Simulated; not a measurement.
# SrSn2As2: band gap under strain

Aim: follow the gap of the known phase of SrSn2As2 with 5 atoms a cell through these states: no strain; -2.2 % equal strain in all directions; +3.8 % biaxial strain in x and y, free along z. The table at the end shows which levels were run.

Code: an electronic-structure code. PAW datasets, plane waves. The values are computed, spin-unpolarised, and not measurements.

## (1) The system as given

The unstrained cell was relaxed with r2SCAN+rVV10; in each strained cell the atoms were relaxed again with r2SCAN+rVV10. Names of k-points are those of the unstrained zone, where strain can split equivalent points. First state: no strain.

Space group R-3m (No. 166), trigonal; a = 4.226 Å, c = 26.619 Å in the conventional setting, 27.45 Å³ an atom. Around Sr lie 6 As at 3.13 Å; around Sn lie 3 As at 2.79 Å; around As lie 3 Sn at 2.79 Å and 3 Sr at 3.13 Å.

Coordinates:

```
Sr Sn As
1.0
     2.11308    1.21999    8.87301
    -2.11308    1.21999    8.87301
     0.00000   -2.43998    8.87301
Sr Sn As
1 2 2
Cartesian
  0.0000 0.0000 0.0000
  0.0000 0.0000 5.5551
  0.0000 0.0000 21.0639
  0.0000 0.0000 10.8373
  0.0000 0.0000 15.7818
```

## (2) No strain: PBE

The input, input.yaml:

```yaml
crystal:
  lattice:
    - [2.1130821769, 1.2199885637, 8.8730116617]
    - [-2.1130821769, 1.2199885637, 8.8730116617]
    - [0.0, -2.4399771274, 8.8730116617]
  atoms:
    - { symbol: Sr, position: [0.0, 0.0, 0.0] }
    - { symbol: Sn, position: [0.2086886889, 0.2086886889, 0.2086886889] }
    - { symbol: Sn, position: [0.7913113111, 0.7913113111, 0.7913113111] }
    - { symbol: As, position: [0.4071246537, 0.4071246537, 0.4071246537] }
    - { symbol: As, position: [0.5928753463, 0.5928753463, 0.5928753463] }
kpoints:
  mp_grid: { grid: [8, 8, 8] }
  band_path:
    path:
      - [0.0, 0.0, 0.0]
      - [0.5, 0.5, 0.5]
      - [0.8207302109, 0.1792697891, 0.5]
      - [0.5, -0.1792697891, 0.1792697891]
      - [0.5, 0.0, 0.0]
      - [0.3396348946, -0.3396348946, 0.0]
      - [0.6603651054, 0.0, 0.3396348946]
      - [0.5, 0.0, 0.5]
      - [-0.026367, -0.011393, 0.00944]
      - [0.138021, 0.138021, -0.442708]
    npoints: 1
hamiltonian:
  xc: pbe
scf:
  occupations: { method: fermi_dirac, width: 0.02 }
  n_extra_bands: 5
output:
  forces: true
  stress: true
  eigenvalues: true
  write_density: true
  write_potential: true
  elf: true
  volumetric_format: npy
```

Started as:

```sh
> dft run input.yaml --threads 4 --pin off --max-ram 4608MiB --backend cpu --events-out ev --progress --plain --runs-dir out
```

The program printed:

```text
Warning: RAYON_NUM_THREADS=4 ignored (pool sized by the plan → 4); use --threads N
basis.fft_grid_basis auto: the FFT boxes are laid along the combinations [[1, -1, 0], [0, 1, 0], [0, -1, 1]] of the cell's own vectors, 4.226, 9.202 and 4.226 Å long. The dense box has 30×64×30 points. Along the cell's own vectors, as sized, it would have 64×64×64, 4.55 times as many. Of the 12 symmetry operations that the crystal satisfies within crystal.symmetry.tolerance (time reversal apart; of a slab, those that keep its plane) the dense box along the cell's own vectors carries 12, and the one as laid loses 8 of those. basis.fft_grid_basis: typed keeps the cell's own vectors: state it where this run's energies or levels are differenced outside the engine with another run's, or held beside a run that keeps those vectors. Those combinations have planes normal to reciprocal vector 3, as the cell's own vectors have. Each planar average written beside output.write_density, output.write_potential has a row for each plane of the box: 30. The volumetric files lie along those combinations, not along the cell's own vectors: a cube or XSF file states them, and fields.json those of NumPy files.
scf.n_extra_bands = 5 over 34 filled bands (N_el = 68.0): the run solves 39 bands
Engine: dft, aarch64-unknown-linux-gnu
Pseudopotentials: kind: paw
Pseudopotential: Sr, paw, valence charge 10, recommended cutoff 420 eV (normal), Sr.paw
Pseudopotential: Sn, paw, valence charge 14, recommended cutoff 420 eV (normal), Sn.paw
Pseudopotential: As, paw, valence charge 15, recommended cutoff 420 eV (normal), As.paw
Functional definition: PBE
  parameter kappa = 0.804
  parameter beta = 0.06672455060314922
  exchange = pbe_x(kappa = kappa, mu = beta*pi^2/3)
  correlation = pbe_c(beta = beta)
Crystal: 5 atoms, lattice volume = 137.244 Å³
Basis set: ecut = 420 eV, 2651 PW (Γ), FFT grids on a1−a2, a2, −a2+a3, exchange–correlation on 60×128×60 points (8 copies of the dense FFT grid, shifted against one another)
Bands: 39, of which v1, the nominal top of the filled ones, is band 34 counted from 1 (33 counted from 0)
Symmetry: 12 space group operations
Space group: R-3m (ITA 166), of the structure as read, at distance tolerance 5.2e-5 Å
k-points: 65 of 512
Non-local potential: Sr, projectors of the file, l = 0: 3, l = 1: 2, l = 2: 2
Non-local potential: Sn, projectors of the file, l = 0: 2, l = 1: 2, l = 2: 2, l = 3: 2
Non-local potential: As, projectors of the file, l = 0: 2, l = 1: 2, l = 2: 3, l = 3: 1
PAW form: soft (Blöchl's): semilocal exchange-correlation on the pseudo side does not see the compensation charge
PAW one-centre angular grid: Sr, 110 points (default); XC on 64 Gauss nodes
PAW one-centre angular grid: Sn, 590 points (default); XC on 64 Gauss nodes
PAW one-centre angular grid: As, 590 points (default); XC on 64 Gauss nodes
Initial density: superposition of atomic densities (neutral atoms: chi_scale 0, normalization atom), corrected by the library's trained network
Initial wavefunctions: pseudopotential atomic-orbital guess
Functional: x = pbe(κ = 0.804, μ = 0.2195149727645171), c = pbe(β = 0.06672455060314922)
SCF iter   1: F=—  HF=-25307.660851 eV  |F-HF|=—  |Δ(HF+E_count)|=         —  Δρ=1.62e-3  dr2=7.05e-3  ethr=1.77e-3  ⟨swp⟩=8.9  Hψ=11825  notcnv=0
preconditioner: auto → Resta (q_TF=auto, 2.427 Å⁻¹)  ε∞=5.1  [insulator: Δε(μ)=0.118 eV  Ē_g=7.039 eV  σ=0.020 eV  W_gap=0.82  n_scr=36 (ndim 8)  ℏωp=14.2 eV  f_vac=0.000  D(μ)=0.07/eV (n_scr^D=0)  ε∞_Penn≈5.1]
SCF iter   2: F=—  HF=-25307.659508 eV  |F-HF|=—  |Δ(HF+E_count)|=   1.34e-3  Δρ=1.02e-3  dr2=4.05e-3  ethr=1.04e-5  ⟨swp⟩=2.6  Hψ=4923  notcnv=0  defer=38
SCF iter   3: F=—  HF=-25307.658962 eV  |F-HF|=—  |Δ(HF+E_count)|=   5.45e-4  Δρ=4.42e-4  dr2=4.59e-4  ethr=5.95e-6  ⟨swp⟩=2.3  Hψ=3161  notcnv=0  defer=39
SCF iter   4: F=—  HF=-25307.658954 eV  |F-HF|=—  |Δ(HF+E_count)|=   8.56e-6  Δρ=1.33e-4  dr2=1.05e-4  ethr=6.75e-7  ⟨swp⟩=2.5  Hψ=3876  notcnv=0  defer=39
SCF iter   5: F=—  HF=-25307.658948 eV  |F-HF|=—  |Δ(HF+E_count)|=   5.82e-6  Δρ=5.14e-5  dr2=9.85e-6  ethr=1.54e-7  ⟨swp⟩=2.0  Hψ=4640  notcnv=0  defer=39
SCF iter   6: F=—  HF=-25307.658944 eV  |F-HF|=—  |Δ(HF+E_count)|=   4.09e-6  Δρ=1.82e-5  dr2=6.73e-7  ethr=1.45e-8  ⟨swp⟩=2.0  Hψ=4640  notcnv=0  defer=39
SCF iter   7: F=-25307.658944 eV  HF=-25307.658944 eV  |F-HF|=2.64e-9  |Δ(HF+E_count)|=   2.84e-7  Δρ=4.79e-6  dr2=7.65e-8  ethr=1.47e-10  ⟨swp⟩=11.6  Hψ=21610  notcnv=0
SCF 1 converged in 7 iterations: F = -25307.658944 eV  dr2 = 7.65e-8
NSCF: frozen V_eff on 10 k-points
SCF converged after 7 iterations
Free energy (F): -25307.658944 eV
Harris-Foulkes:  -25307.658944 eV  (|F-HF|=2.64e-9)
Internal energy: -25307.658804 eV  (E = F + TS)
E sigma→0 (E₀):  -25307.658874 eV
Entropy (-TS):   -0.000140 eV (-0.028 meV/atom)
Fermi energy:    9.935452 eV
--- Per-component energies (eV) ---
  E_band       = -761.488419
  E_kinetic    = 825.853989
  E_local      = -6344.390822  (includes V_loc(G=0)·N_el)
  E_nonlocal   = -1204.560244
  E_hartree    = 3380.095249
  E_xc         = -1098.661961
  E_vxc        = -514.801591  (∫ρ·V_xc dr)
  E_paw        = -14635.653612  (= ΣΔE_a)
  E_vpaw       = -283.777339  (= ΣTr[D̂ρ^β])
  E_aug_tail   = 0.000013  (compensation charges beyond the density's cutoff)
  E_ewald      = -6230.341416
  E_smearing   = -0.000140  (= −TS)
  E_closure    = -0.000000  (closes the sum)
  Σ components = -25307.658944   (vs F -25307.658944, Δ=0.00e0)
--- Forces (eV/Å), atoms counted from 1 ---
  atom   1  Sr     0.00000000     0.00000000     0.00000000
  atom   2  Sn     0.00000000     0.00000000    -0.05214445
  atom   3  Sn     0.00000000    -0.00000000     0.05214445
  atom   4  As     0.00000000     0.00000000    -0.11436907
  atom   5  As     0.00000000    -0.00000000     0.11436907
  max |Σ_I F_I| component: 0.00e0 eV/Å
--- Stress (GPa, compression-positive) ---
        2.066631       0.000000       0.000000
        0.000000       2.066631       0.000000
        0.000000       0.000000       1.958636
  P = ⅓ Tr σ = 2.0306 GPa (20.306 kbar)
--- Band table (eV; the first three rows and the last of 65) ---
  k-point 0: bands = ["-25.9204", "-25.6991", "-25.6991", "-25.6991", "-25.6991", "-25.6710", "-25.6710", "-25.6710", "-25.6710", "-25.6570", "-25.6570", "-12.0530", "-12.0530", "-12.0093", "-12.0093", "-11.9929", "-11.9591", "-11.9591", "-11.9413", "-11.9269", "-11.9269", "-8.0914", "-7.8899", "-7.8899", "-2.5154", "-1.8543", "1.9777", "5.1960", "7.3720", "8.0145", "8.0145", "8.4409", "8.4409", "9.9038", "10.0400", "10.8871", "10.8871", "12.5357", "12.6249"]
  k-point 1: bands = ["-25.9196", "-25.6991", "-25.6990", "-25.6990", "-25.6986", "-25.6711", "-25.6710", "-25.6710", "-25.6704", "-25.6569", "-25.6569", "-12.0519", "-12.0517", "-12.0099", "-12.0055", "-11.9892", "-11.9611", "-11.9607", "-11.9448", "-11.9281", "-11.9261", "-8.0795", "-7.9263", "-7.8971", "-2.3643", "-1.7623", "2.0688", "4.8129", "6.9401", "7.7362", "7.9302", "7.9393", "8.0237", "9.5197", "10.7220", "11.3206", "11.4310", "11.8612", "12.4811"]
  k-point 2: bands = ["-25.9178", "-25.6991", "-25.6988", "-25.6988", "-25.6974", "-25.6711", "-25.6711", "-25.6710", "-25.6688", "-25.6568", "-25.6568", "-12.0487", "-12.0481", "-12.0116", "-11.9958", "-11.9791", "-11.9699", "-11.9638", "-11.9510", "-11.9313", "-11.9252", "-8.0517", "-8.0106", "-7.9144", "-1.9410", "-1.5115", "2.2077", "3.9202", "5.7489", "7.3653", "7.3726", "7.7377", "8.1967", "8.4888", "10.6346", "11.2209", "11.4002", "11.7267", "12.7123"]
  k-point 64: bands = ["-25.9204", "-25.6991", "-25.6991", "-25.6991", "-25.6991", "-25.6710", "-25.6710", "-25.6710", "-25.6710", "-25.6570", "-25.6569", "-12.0530", "-12.0530", "-12.0093", "-12.0093", "-11.9929", "-11.9591", "-11.9591", "-11.9413", "-11.9269", "-11.9269", "-8.0919", "-7.8899", "-7.8899", "-2.2676", "-2.1684", "2.3012", "4.5156", "8.0007", "8.0007", "8.4436", "8.4436", "8.4539", "9.2325", "10.0156", "11.3207", "11.3207", "11.7753", "11.9317"]
```

Run time: 10 s. Hardware: 4 threads of Arm Neoverse V1, shared host; peak memory 0.61 GiB.

PBE: no gap; the band counted as the lowest empty one dips 0.02 eV below the top of the last filled one.

Near the gap, in eV above the top of the last filled band v; c is the band after it:

```csv
point,v−1,v,c,c+1
Γ,-1.57,-0.10,0.03,0.88
T,-1.55,-0.78,0.01,1.31
H_2,-2.33,-2.32,1.16,1.25
H_0,-2.33,-2.32,1.16,1.25
L,-2.53,-1.19,0.01,1.23
S_0,-2.42,-2.26,1.07,1.39
```

Axes a, b and c in the maps are those of this run's conventional cell (a, b, c = 4.226, 4.226, 26.619 Å).

Density in a lattice plane of the grid's cell (edges 4.23 and 26.62 Å, at 0.000 of the third edge), which holds Sr and Sn and As.

Ten even steps from ' ' (0.02 e/Å³) to '@' (24.95 e/Å³):
```
            
            
            
++          
            
            
            
@@          
            
            
            
@@          
            
            
            
++          
            
            
            
            
```
Columns run along the first of these edges and rows up along the second, over one cell in 6 and 20 even steps from the bottom left corner. Atoms in the plane (fractional): Sr at (0.00, 0.00), Sn at (0.00, 0.21), Sn at (0.00, 0.79), As at (0.00, 0.41), As at (0.00, 0.59).

ELF in the same plane.

Ten even steps from '0' (0.00) to '9' (0.85):
```
105750
015651
533433
033133
336763
011111
850105
276167
763336
002420
763336
276167
850105
011111
336763
033133
533433
015651
105750
090109
```
Columns run along the first of these edges and rows up along the second, over one cell in 6 and 20 even steps from the bottom left corner. Atoms in the plane (fractional): Sr at (0.00, 0.00), Sn at (0.00, 0.21), Sn at (0.00, 0.79), As at (0.00, 0.41), As at (0.00, 0.59).

Both are smooth fields of the valence electrons: close to the nuclei they are not physical.

Maxima of ELF outside the ion cores: 0.80 beside As, off the lines to its neighbours, 1.2 Å from As; 0.70 on the As–Sn line, 1.1 Å from As; 0.55 beside Sn, off the lines to its neighbours, 1.3 Å from Sn.

## (3) No strain: r2SCAN

Changes to input.yaml since step 2:

```diff
@@ -27,3 +27,3 @@
 hamiltonian:
-  xc: pbe
+  xc: r2scan
 scf:
@@ -35,5 +35 @@
   eigenvalues: true
-  write_density: true
-  write_potential: true
-  elf: true
-  volumetric_format: npy
```

Started as:

```sh
> dft run input.yaml --threads 4 --pin off --max-ram 4608MiB --backend cpu --events-out ev --progress --plain --runs-dir out
```

The program printed, cut to the lines that bear on the results:

```text
Warning: RAYON_NUM_THREADS=4 ignored (pool sized by the plan → 4); use --threads N
[...]
scf.n_extra_bands = 5 over 34 filled bands (N_el = 68.0): the run solves 39 bands
[...]
Pseudopotentials: kind: paw
Pseudopotential: Sr, paw, valence charge 10, recommended cutoff 500 eV (meta_gga), Sr.paw
Pseudopotential: Sn, paw, valence charge 14, recommended cutoff 500 eV (meta_gga), Sn.paw
[...]
  atom   2  Sn     0.00000000     0.00000000     0.02181989
  atom   3  Sn     0.00000000    -0.00000000    -0.02181989
  atom   4  As     0.00000000     0.00000000     0.00002049
  atom   5  As     0.00000000    -0.00000000    -0.00002049
[...]
--- Stress (GPa, compression-positive) ---
        0.824013       0.000000       0.000000
        0.000000       0.824013       0.000000
        0.000000       0.000000       0.978778
  P = ⅓ Tr σ = 0.8756 GPa (8.756 kbar)
--- Band table (eV; the first three rows and the last of 65) ---
[...]
```

It took 19 s on 4 threads of Arm Neoverse V1, shared host; peak memory 0.94 GiB.

r2SCAN leaves no gap to speak of (0.016 eV).

Stress along x, y, z: 0.82, 0.82, 0.98 GPa (compression positive).

## (4) No strain: HSE06

Changes to input.yaml since step 3:

```diff
@@ -12,3 +12,3 @@
 kpoints:
-  mp_grid: { grid: [8, 8, 8] }
+  mp_grid: { grid: [4, 4, 4] }
   band_path:
@@ -27,3 +27,3 @@
 hamiltonian:
-  xc: r2scan
+  xc: hse06
 scf:
```

Started as:

```sh
> dft run input.yaml --threads 4 --pin off --max-ram 4608MiB --backend cpu --events-out ev --progress --plain --runs-dir out
```

The program printed, cut to the lines that bear on the results:

```text
Warning: output.stress: scf.convergence.dr2_threshold = 1e-7 eV (the SCF's general default) is looser than the 5e-10 eV advised for a printed stress (1e-10 eV for each atom of the cell: 5). What an SCF threshold leaves in a stress goes as its square root, and in the free energy as the [...]
Warning: output.stress: scf.exx.energy_threshold = 1e-6 eV is looser than the 5e-8 eV advised for a stress under a hybrid functional (1e-8 eV for each atom of the cell: 5). Every SCF of the exchange loop can meet its threshold on dr2 while the loop round them stops early: no threshold on [...]
Warning: RAYON_NUM_THREADS=4 ignored (pool sized by the plan → 4); use --threads N
[...]
Free energy (F): -25320.930103 eV
Frozen-core exchange: fock
[...]
E sigma→0 (E₀):  -25320.929611 eV
Entropy (-TS):   -0.000984 eV (-0.197 meV/atom)
Fermi energy:    10.103269 eV
[...]
--- Forces (eV/Å), atoms counted from 1 ---
  atom   1  Sr     0.00000000     0.00000000     0.00000000
  atom   2  Sn     0.00000000     0.00000000     0.08555339
  atom   3  Sn     0.00000000    -0.00000000    -0.08555339
  atom   4  As     0.00000000     0.00000000     0.21401013
  atom   5  As     0.00000000    -0.00000000    -0.21401013
[...]
--- Stress (GPa, compression-positive) ---
        0.682059       0.000000       0.000000
        0.000000       0.682059       0.000000
        0.000000       0.000000       0.375960
  P = ⅓ Tr σ = 0.5800 GPa (5.800 kbar)
--- Band table (eV; the first three rows and the last of 13) ---
[...]
```

Wall time 3.4 min (4 threads of Arm Neoverse V1, shared host); peak memory 2.7 GiB.

With HSE06 the filled and empty bands touch: the gap is zero within 0.02 eV.

(Continued in part 2 of 3.)
